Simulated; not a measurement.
# CN₄O₂: geometry, part 2 of 2

The task, for CN₄O₂: geometry.

Gaussian bases.

**3. Relaxation, PBE0-D4/def2-TZVPP**

Input file input.yaml:

```yaml
crystal:
  periodic: [false, false, false]
  atoms:
    - { symbol: "N", position_ang: [-1.51194717, 0.22962489, -2.43753825] }
    - { symbol: "N", position_ang: [-1.1911754, -0.31477887, -1.52283137] }
    - { symbol: "N", position_ang: [1.81423546, -0.7527866, -0.03943795] }
    - { symbol: "N", position_ang: [2.21222744, -1.13503966, -1.00424481] }
    - { symbol: O, position_ang: [-0.5118729, -0.26273819, 2.3566511] }
    - { symbol: C, position_ang: [-0.42034551, 0.62864163, 1.5989255] }
    - { symbol: O, position_ang: [-0.33536192, 1.5257868, 0.84532578] }
basis:
  gaussian: { orbitals: def2-TZVPP }
hamiltonian:
  xc: pbe0
  dispersion: d4
relax:
  f_tol: 0.002
  max_steps: 150
```

Started as:

```bash
dft run input.yaml --threads 4 --pin off --max-ram 10240MiB --backend cpu --events-out ev --progress --plain --runs-dir out
```

Standard output:

```text
Warning: RAYON_NUM_THREADS=4 ignored (pool sized by the plan → 4); use --threads N
The last accepted step is kept in <dir> (removed where the run ends without a failure and the disk answers)
Engine: dft, x86_64-unknown-linux-gnu
Functional definition: PBE0
  parameter a = 0.25
  parameter kappa = 0.804
  parameter beta = 0.06672455060314922
  exchange = (1 - a)*pbe_x(kappa = kappa, mu = beta*pi^2/3) + a*exact_x
  correlation = pbe_c(beta = beta)
1102 factors; their error is unknown
mean field evaluation 1: about -11079.7786 eV, gradient 5.6e1 eV
mean field evaluation 2: about -11075.9066 eV, gradient 7.5e1 eV
mean field evaluation 4: about -11084.6637 eV, gradient 2.1e0 eV
mean field evaluation 8: about -11084.7207 eV, gradient 4.2e-1 eV
mean field evaluation 16: about -11084.7209 eV, gradient 6.1e-5 eV
mean field -11084.72091342 eV, -407.3559800745 hartree, gradient 6.1e-5 eV, S^2 0.000000; 0 other end points of the search recorded, 0 dependent functions left out
the calculation of the forces begins
reference -11084.72094104 eV, -407.3559810896 hartree; 25, 25 occupied and 192, 192 virtual orbitals, 1102 factors
relax step   1: F+E_penalty+E_count = -11084.81543798 eV  Δ(F+E_penalty+E_count) = +0.000e0 eV  max|allowed force component| = 2.861e0 eV/Å  Δτ_max = 0.0000 Å  (30 SCF iters, accepted)
these checks for a lower state are left out or cut short: starts, cluster_reference, orbital_swaps, neighbouring_geometries, increment
1102 factors; their error is unknown
mean field -11084.82576244 eV, -407.3598332050 hartree, gradient 6.3e-6 eV, S^2 0.000000; 0 other end points of the search recorded, 0 dependent functions left out
the calculation of the forces begins
reference -11084.82579061 eV, -407.3598342403 hartree; 25, 25 occupied and 192, 192 virtual orbitals, 1102 factors
relax step   2: F+E_penalty+E_count = -11084.91226346 eV  Δ(F+E_penalty+E_count) = -9.683e-2 eV  max|allowed force component| = 1.694e0 eV/Å  Δτ_max = 0.1949 Å  (38 SCF iters, accepted)
these checks for a lower state are left out or cut short: starts, cluster_reference, orbital_swaps, neighbouring_geometries, increment
1102 factors; their error is unknown
mean field evaluation 32: about -11084.7976 eV, gradient 1.0e-5 eV
mean field -11084.79755952 eV, -407.3587967668 hartree, gradient 1.0e-5 eV, S^2 0.000000; 0 other end points of the search recorded, 0 dependent functions left out
the calculation of the forces begins
reference -11084.79758745 eV, -407.3587977932 hartree; 25, 25 occupied and 192, 192 virtual orbitals, 1102 factors
relax step   3: F+E_penalty+E_count = -11084.88698852 eV  Δ(F+E_penalty+E_count) = +2.527e-2 eV  max|allowed force component| = 2.537e0 eV/Å  Δτ_max = 0.1276 Å  (37 SCF iters, rejected (line search))
[... from here on, the SCF cycles and remarks between the steps are left out ...]
relax step   4: F+E_penalty+E_count = -11084.92746790 eV  Δ(F+E_penalty+E_count) = -1.520e-2 eV  max|allowed force component| = 4.761e-1 eV/Å  Δτ_max = 0.0638 Å  (31 SCF iters, accepted)
relax step   5: F+E_penalty+E_count = -11084.93040944 eV  Δ(F+E_penalty+E_count) = -2.942e-3 eV  max|allowed force component| = 1.598e-1 eV/Å  Δτ_max = 0.0461 Å  (32 SCF iters, accepted)
relax step   6: F+E_penalty+E_count = -11084.93075104 eV  Δ(F+E_penalty+E_count) = -3.416e-4 eV  max|allowed force component| = 2.848e-1 eV/Å  Δτ_max = 0.0287 Å  (32 SCF iters, accepted)
relax step   7: F+E_penalty+E_count = -11084.78989514 eV  Δ(F+E_penalty+E_count) = +1.409e-1 eV  max|allowed force component| = 5.759e0 eV/Å  Δτ_max = 0.1963 Å  (38 SCF iters, rejected (line search))
relax step   8: F+E_penalty+E_count = -11084.92800246 eV  Δ(F+E_penalty+E_count) = +2.749e-3 eV  max|allowed force component| = 9.703e-1 eV/Å  Δτ_max = 0.0958 Å  (39 SCF iters, rejected (line search))
relax step   9: F+E_penalty+E_count = -11084.93174611 eV  Δ(F+E_penalty+E_count) = -9.951e-4 eV  max|allowed force component| = 3.090e-1 eV/Å  Δτ_max = 0.0468 Å  (31 SCF iters, accepted)
relax step  10: F+E_penalty+E_count = -11084.93110234 eV  Δ(F+E_penalty+E_count) = +6.438e-4 eV  max|allowed force component| = 5.379e-1 eV/Å  Δτ_max = 0.0542 Å  (30 SCF iters, rejected (line search))
relax step  11: F+E_penalty+E_count = -11084.93249992 eV  Δ(F+E_penalty+E_count) = -7.538e-4 eV  max|allowed force component| = 1.301e-1 eV/Å  Δτ_max = 0.0271 Å  (33 SCF iters, accepted)
relax step  12: F+E_penalty+E_count = -11084.93317642 eV  Δ(F+E_penalty+E_count) = -6.765e-4 eV  max|allowed force component| = 1.611e-1 eV/Å  Δτ_max = 0.0488 Å  (32 SCF iters, accepted)
relax step  13: F+E_penalty+E_count = -11084.93142643 eV  Δ(F+E_penalty+E_count) = +1.750e-3 eV  max|allowed force component| = 8.261e-1 eV/Å  Δτ_max = 0.0740 Å  (39 SCF iters, rejected (line search))
relax step  14: F+E_penalty+E_count = -11084.93399947 eV  Δ(F+E_penalty+E_count) = -8.231e-4 eV  max|allowed force component| = 1.324e-2 eV/Å  Δτ_max = 0.0370 Å  (32 SCF iters, accepted)
relax step  15: F+E_penalty+E_count = -11084.93426485 eV  Δ(F+E_penalty+E_count) = -2.654e-4 eV  max|allowed force component| = 3.473e-1 eV/Å  Δτ_max = 0.0366 Å  (32 SCF iters, accepted)
relax step  16: F+E_penalty+E_count = -11084.93450353 eV  Δ(F+E_penalty+E_count) = -2.387e-4 eV  max|allowed force component| = 4.741e-1 eV/Å  Δτ_max = 0.0391 Å  (32 SCF iters, accepted)
relax step  17: F+E_penalty+E_count = -11084.93596563 eV  Δ(F+E_penalty+E_count) = -1.462e-3 eV  max|allowed force component| = 1.014e-2 eV/Å  Δτ_max = 0.0443 Å  (32 SCF iters, accepted)
relax step  18: F+E_penalty+E_count = -11084.93601588 eV  Δ(F+E_penalty+E_count) = -5.025e-5 eV  max|allowed force component| = 2.462e-2 eV/Å  Δτ_max = 0.0050 Å  (34 SCF iters, accepted)
relax step  19: F+E_penalty+E_count = -11084.92969386 eV  Δ(F+E_penalty+E_count) = +6.322e-3 eV  max|allowed force component| = 1.283e0 eV/Å  Δτ_max = 0.0978 Å  (37 SCF iters, rejected (line search))
relax step  20: F+E_penalty+E_count = -11084.93629373 eV  Δ(F+E_penalty+E_count) = -2.778e-4 eV  max|allowed force component| = 6.443e-2 eV/Å  Δτ_max = 0.0218 Å  (33 SCF iters, accepted)
relax step  21: F+E_penalty+E_count = -11084.91803535 eV  Δ(F+E_penalty+E_count) = +1.826e-2 eV  max|allowed force component| = 2.232e0 eV/Å  Δτ_max = 0.0930 Å  (37 SCF iters, rejected (line search))
relax step  22: F+E_penalty+E_count = -11084.93660737 eV  Δ(F+E_penalty+E_count) = -3.136e-4 eV  max|allowed force component| = 1.997e-2 eV/Å  Δτ_max = 0.0284 Å  (32 SCF iters, accepted)
relax step  23: F+E_penalty+E_count = -11084.93675467 eV  Δ(F+E_penalty+E_count) = -1.473e-4 eV  max|allowed force component| = 1.874e-1 eV/Å  Δτ_max = 0.0302 Å  (32 SCF iters, accepted)
relax step  24: F+E_penalty+E_count = -11084.93689687 eV  Δ(F+E_penalty+E_count) = -1.422e-4 eV  max|allowed force component| = 2.066e-1 eV/Å  Δτ_max = 0.0229 Å  (33 SCF iters, accepted)
relax step  25: F+E_penalty+E_count = -11084.93716621 eV  Δ(F+E_penalty+E_count) = -2.693e-4 eV  max|allowed force component| = 3.942e-3 eV/Å  Δτ_max = 0.0199 Å  (32 SCF iters, accepted)
relax step  26: F+E_penalty+E_count = -11084.93719393 eV  Δ(F+E_penalty+E_count) = -2.772e-5 eV  max|allowed force component| = 1.257e-2 eV/Å  Δτ_max = 0.0048 Å  (33 SCF iters, accepted)
relax step  27: F+E_penalty+E_count = -11084.93712553 eV  Δ(F+E_penalty+E_count) = +6.840e-5 eV  max|allowed force component| = 2.517e-1 eV/Å  Δτ_max = 0.0389 Å  (32 SCF iters, rejected (line search))
relax step  28: F+E_penalty+E_count = -11084.93729869 eV  Δ(F+E_penalty+E_count) = -1.048e-4 eV  max|allowed force component| = 1.772e-3 eV/Å  Δτ_max = 0.0190 Å  (32 SCF iters, accepted)
relax step  29: F+E_penalty+E_count = -11084.91836025 eV  Δ(F+E_penalty+E_count) = +1.894e-2 eV  max|allowed force component| = 2.279e0 eV/Å  Δτ_max = 0.0995 Å  (38 SCF iters, rejected (line search))
relax step  30: F+E_penalty+E_count = -11084.93630573 eV  Δ(F+E_penalty+E_count) = +9.930e-4 eV  max|allowed force component| = 5.856e-1 eV/Å  Δτ_max = 0.0488 Å  (31 SCF iters, rejected (line search))
relax step  31: F+E_penalty+E_count = -11084.93732910 eV  Δ(F+E_penalty+E_count) = -3.041e-5 eV  max|allowed force component| = 1.458e-1 eV/Å  Δτ_max = 0.0237 Å  (33 SCF iters, accepted)
relax step  32: F+E_penalty+E_count = -11084.93742637 eV  Δ(F+E_penalty+E_count) = -9.728e-5 eV  max|allowed force component| = 5.434e-2 eV/Å  Δτ_max = 0.0091 Å  (33 SCF iters, accepted)
relax step  33: F+E_penalty+E_count = -11084.93749084 eV  Δ(F+E_penalty+E_count) = -6.446e-5 eV  max|allowed force component| = 5.742e-2 eV/Å  Δτ_max = 0.0185 Å  (33 SCF iters, accepted)
relax step  34: F+E_penalty+E_count = -11084.93746644 eV  Δ(F+E_penalty+E_count) = +2.440e-5 eV  max|allowed force component| = 1.682e-1 eV/Å  Δτ_max = 0.0278 Å  (32 SCF iters, rejected (line search))
relax step  35: F+E_penalty+E_count = -11084.93754699 eV  Δ(F+E_penalty+E_count) = -5.615e-5 eV  max|allowed force component| = 1.640e-2 eV/Å  Δτ_max = 0.0136 Å  (32 SCF iters, accepted)
relax step  36: F+E_penalty+E_count = -11084.93749041 eV  Δ(F+E_penalty+E_count) = +5.658e-5 eV  max|allowed force component| = 1.728e-1 eV/Å  Δτ_max = 0.0303 Å  (32 SCF iters, rejected (line search))
relax step  37: F+E_penalty+E_count = -11084.93758496 eV  Δ(F+E_penalty+E_count) = -3.797e-5 eV  max|allowed force component| = 3.802e-2 eV/Å  Δτ_max = 0.0147 Å  (33 SCF iters, accepted)
relax step  38: F+E_penalty+E_count = -11084.93757299 eV  Δ(F+E_penalty+E_count) = +1.197e-5 eV  max|allowed force component| = 1.169e-1 eV/Å  Δτ_max = 0.0194 Å  (32 SCF iters, rejected (line search))
relax step  39: F+E_penalty+E_count = -11084.93760958 eV  Δ(F+E_penalty+E_count) = -2.462e-5 eV  max|allowed force component| = 2.050e-2 eV/Å  Δτ_max = 0.0094 Å  (33 SCF iters, accepted)
relax step  40: F+E_penalty+E_count = -11084.93762815 eV  Δ(F+E_penalty+E_count) = -1.857e-5 eV  max|allowed force component| = 3.994e-2 eV/Å  Δτ_max = 0.0137 Å  (32 SCF iters, accepted)
relax step  41: F+E_penalty+E_count = -11084.93763457 eV  Δ(F+E_penalty+E_count) = -6.417e-6 eV  max|allowed force component| = 6.393e-2 eV/Å  Δτ_max = 0.0105 Å  (32 SCF iters, accepted)
relax step  42: F+E_penalty+E_count = -11084.93765307 eV  Δ(F+E_penalty+E_count) = -1.850e-5 eV  max|allowed force component| = 2.503e-2 eV/Å  Δτ_max = 0.0026 Å  (33 SCF iters, accepted)
relax step  43: F+E_penalty+E_count = -11084.93766336 eV  Δ(F+E_penalty+E_count) = -1.030e-5 eV  max|allowed force component| = 5.842e-4 eV/Å  Δτ_max = 0.0046 Å  (34 SCF iters, accepted)
relax step  44: F+E_penalty+E_count = -11084.93767856 eV  Δ(F+E_penalty+E_count) = -1.520e-5 eV  max|allowed force component| = 7.254e-3 eV/Å  Δτ_max = 0.0132 Å  (33 SCF iters, accepted)
relax step  45: F+E_penalty+E_count = -11084.93736131 eV  Δ(F+E_penalty+E_count) = +3.173e-4 eV  max|allowed force component| = 2.518e-1 eV/Å  Δτ_max = 0.0376 Å  (32 SCF iters, rejected (line search))
relax step  46: F+E_penalty+E_count = -11084.93768289 eV  Δ(F+E_penalty+E_count) = -4.329e-6 eV  max|allowed force component| = 1.891e-3 eV/Å  Δτ_max = 0.0032 Å  (34 SCF iters, accepted)
relax step  47: F+E_penalty+E_count = -11084.93769208 eV  Δ(F+E_penalty+E_count) = -9.185e-6 eV  max|allowed force component| = 2.555e-2 eV/Å  Δτ_max = 0.0142 Å  (33 SCF iters, accepted)
relax step  48: F+E_penalty+E_count = -11084.93769634 eV  Δ(F+E_penalty+E_count) = -4.261e-6 eV  max|allowed force component| = 1.583e-2 eV/Å  Δτ_max = 0.0044 Å  (34 SCF iters, accepted)
relax step  49: F+E_penalty+E_count = -11084.93770017 eV  Δ(F+E_penalty+E_count) = -3.831e-6 eV  max|allowed force component| = 1.061e-2 eV/Å  Δτ_max = 0.0085 Å  (33 SCF iters, accepted)
relax step  50: F+E_penalty+E_count = -11084.93770315 eV  Δ(F+E_penalty+E_count) = -2.981e-6 eV  max|allowed force component| = 6.213e-3 eV/Å  Δτ_max = 0.0047 Å  (33 SCF iters, accepted)
relax step  51: F+E_penalty+E_count = -11084.93770458 eV  Δ(F+E_penalty+E_count) = -1.424e-6 eV  max|allowed force component| = 6.096e-3 eV/Å  Δτ_max = 0.0053 Å  (33 SCF iters, accepted)
relax step  52: F+E_penalty+E_count = -11084.93770537 eV  Δ(F+E_penalty+E_count) = -7.935e-7 eV  max|allowed force component| = 4.709e-3 eV/Å  Δτ_max = 0.0037 Å  (34 SCF iters, accepted)
these checks for a lower state are left out or cut short: starts, cluster_reference, orbital_swaps, neighbouring_geometries, increment
1102 factors; their error is unknown
mean field evaluation 384: about -11084.7968 eV, gradient 7.4e-4 eV
mean field -11084.84756869 eV, -407.3606345697 hartree, gradient 6.6e-6 eV, S^2 0.000000; 0 other end points of the search recorded, 0 dependent functions left out
the calculation of the forces begins
reference -11084.84759640 eV, -407.3606355882 hartree; 25, 25 occupied and 192, 192 virtual orbitals, 1102 factors
relax step  53: F+E_penalty+E_count = -11084.93770587 eV  Δ(F+E_penalty+E_count) = -4.982e-7 eV  max|allowed force component| = 1.317e-3 eV/Å  Δτ_max = 0.0027 Å  (34 SCF iters, accepted)
1102 factors; their error is unknown
mean field -11084.84756869 eV, -407.3606345697 hartree, gradient 6.2e-6 eV, S^2 0.000000; 1 other end points of the search recorded, 0 dependent functions left out
the calculation of the forces begins
reference -11084.84759640 eV, -407.3606355882 hartree; 25, 25 occupied and 192, 192 virtual orbitals, 1102 factors
Total energy: -11084.93773358 eV, -407.3639480684 hartree
Atom 0 at    -1.518371    -0.276405    -2.435819 Å, force     0.000061     0.000168     0.000548 eV/Å
Atom 1 at    -1.386626     0.021585    -1.396418 Å, force    -0.000055    -0.000161    -0.000559 eV/Å
Atom 2 at     1.827535    -0.699428    -0.204365 Å, force     0.001088    -0.000861    -0.001303 eV/Å
Atom 3 at     2.454747    -1.161559    -0.965658 Å, force    -0.001100     0.000846     0.001317 eV/Å
Atom 4 at    -0.804116    -0.364547     1.943651 Å, force     0.000193     0.000830    -0.000394 eV/Å
Atom 5 at    -0.439788     0.677049     1.597055 Å, force     0.000293     0.000192     0.000203 eV/Å
Atom 6 at    -0.077621     1.722014     1.258404 Å, force    -0.000481    -0.001014     0.000187 eV/Å
Dipole moment:     0.009129    -0.014062    -0.033156 e Å
```

Wall time 4.4 min (4 threads of Intel Xeon at 2.50GHz (Skylake/Cascade Lake), shared host); peak memory 0.5 GiB.

Relaxation path:

| step | E - E(step 1) (eV) | largest force component (eV/Å) |
| --- | --- | --- |
| 1 | 0.0000 | 2.8606 |
| 2 | -0.0968 | 1.6937 |
| 3 | -0.0716 | 2.5373 |
| 4 | -0.1120 | 0.4761 |
| 5 | -0.1150 | 0.1598 |
| 6 | -0.1153 | 0.2848 |
| 7 | 0.0255 | 5.7586 |
| 8 | -0.1126 | 0.9703 |
| 9 | -0.1163 | 0.3090 |
| 10 | -0.1157 | 0.5379 |
| 11 | -0.1171 | 0.1301 |
| 12 | -0.1177 | 0.1611 |
| 13 | -0.1160 | 0.8261 |
| 14 | -0.1186 | 0.0132 |
| 15 | -0.1188 | 0.3473 |
| 16 | -0.1191 | 0.4741 |
| 17 | -0.1205 | 0.0101 |
| 18 | -0.1206 | 0.0246 |
| 19 | -0.1143 | 1.2832 |
| 20 | -0.1209 | 0.0644 |
| 21 | -0.1026 | 2.2319 |
| 22 | -0.1212 | 0.0200 |
| 23 | -0.1213 | 0.1874 |
| 24 | -0.1215 | 0.2066 |
| 25 | -0.1217 | 0.0039 |
| 26 | -0.1218 | 0.0126 |
| 27 | -0.1217 | 0.2517 |
| 28 | -0.1219 | 0.0018 |
| 29 | -0.1029 | 2.2788 |
| 30 | -0.1209 | 0.5856 |
| 31 | -0.1219 | 0.1458 |
| 32 | -0.1220 | 0.0543 |
| 33 | -0.1221 | 0.0574 |
| 34 | -0.1220 | 0.1682 |
| 35 | -0.1221 | 0.0164 |
| 36 | -0.1221 | 0.1728 |
| 37 | -0.1221 | 0.0380 |
| 38 | -0.1221 | 0.1169 |
| 39 | -0.1222 | 0.0205 |
| 40 | -0.1222 | 0.0399 |
| 41 | -0.1222 | 0.0639 |
| 42 | -0.1222 | 0.0250 |
| 43 | -0.1222 | 0.0006 |
| 44 | -0.1222 | 0.0073 |
| 45 | -0.1219 | 0.2518 |
| 46 | -0.1222 | 0.0019 |
| 47 | -0.1223 | 0.0255 |
| 48 | -0.1223 | 0.0158 |
| 49 | -0.1223 | 0.0106 |
| 50 | -0.1223 | 0.0062 |
| 51 | -0.1223 | 0.0061 |
| 52 | -0.1223 | 0.0047 |
| 53 | -0.1223 | 0.0013 |

Step 1 is the start. Steps 3, 7, 8, 10, 13, 19, 21, 27 and more were tried and not accepted.

Before: Bond lengths: N1–N2 1.112 Å, N3–N4 1.111 Å, O5–C6 1.173 Å, C6–O7 1.175 Å. Angles: O5–C6–O7 179.5°.

After: Bond lengths: N1–N2 1.089 Å, N3–N4 1.089 Å, O5–C6 1.157 Å, C6–O7 1.157 Å. Angles: O5–C6–O7 179.6°.

**4. The levels compared**

```csv
level,N1–N2 (Å),N3–N4 (Å),O5–C6 (Å),rotational constants (MHz),dipole (D),CPU time
PBE0-D4/def2-TZVPP,1.0893,1.0893,1.1566,"1944.8, 1639.1, 1047.2",0.18,16 min
```

Constants are for the commonest isotopes at the equilibrium geometry; times are CPU times of the relaxations.

**5. Results**

This closing draws on all 2 parts.

| quantity | value |
| --- | --- |
| N1–N2 at PBE0-D4/def2-TZVPP | 1.089 Å |
| N3–N4 at PBE0-D4/def2-TZVPP | 1.089 Å |
| O5–C6 at PBE0-D4/def2-TZVPP | 1.157 Å |

The geometry at PBE0-D4/def2-TZVPP gives a rotational constant B of 0.054676 cm⁻¹ for the commonest isotopes; measured is 0.057499 cm⁻¹ (“Weakly-bound clusters of atmospheric molecules: infrared spectra and structural calculations of (CO2)n-(CO)m-(N2)p, (n, m, p) = (2, 1, 0), (2, 0, 1), (1, 2, 0), (1, 0, 2), (1, 1, 1), (1, 3, 0), (1, 0, 3), (1, 2, 1), (1, 1, 2)”, 2022, arxiv:2202.13233), a miss of -4.9 %. Ground-state constants hold zero-point motion.
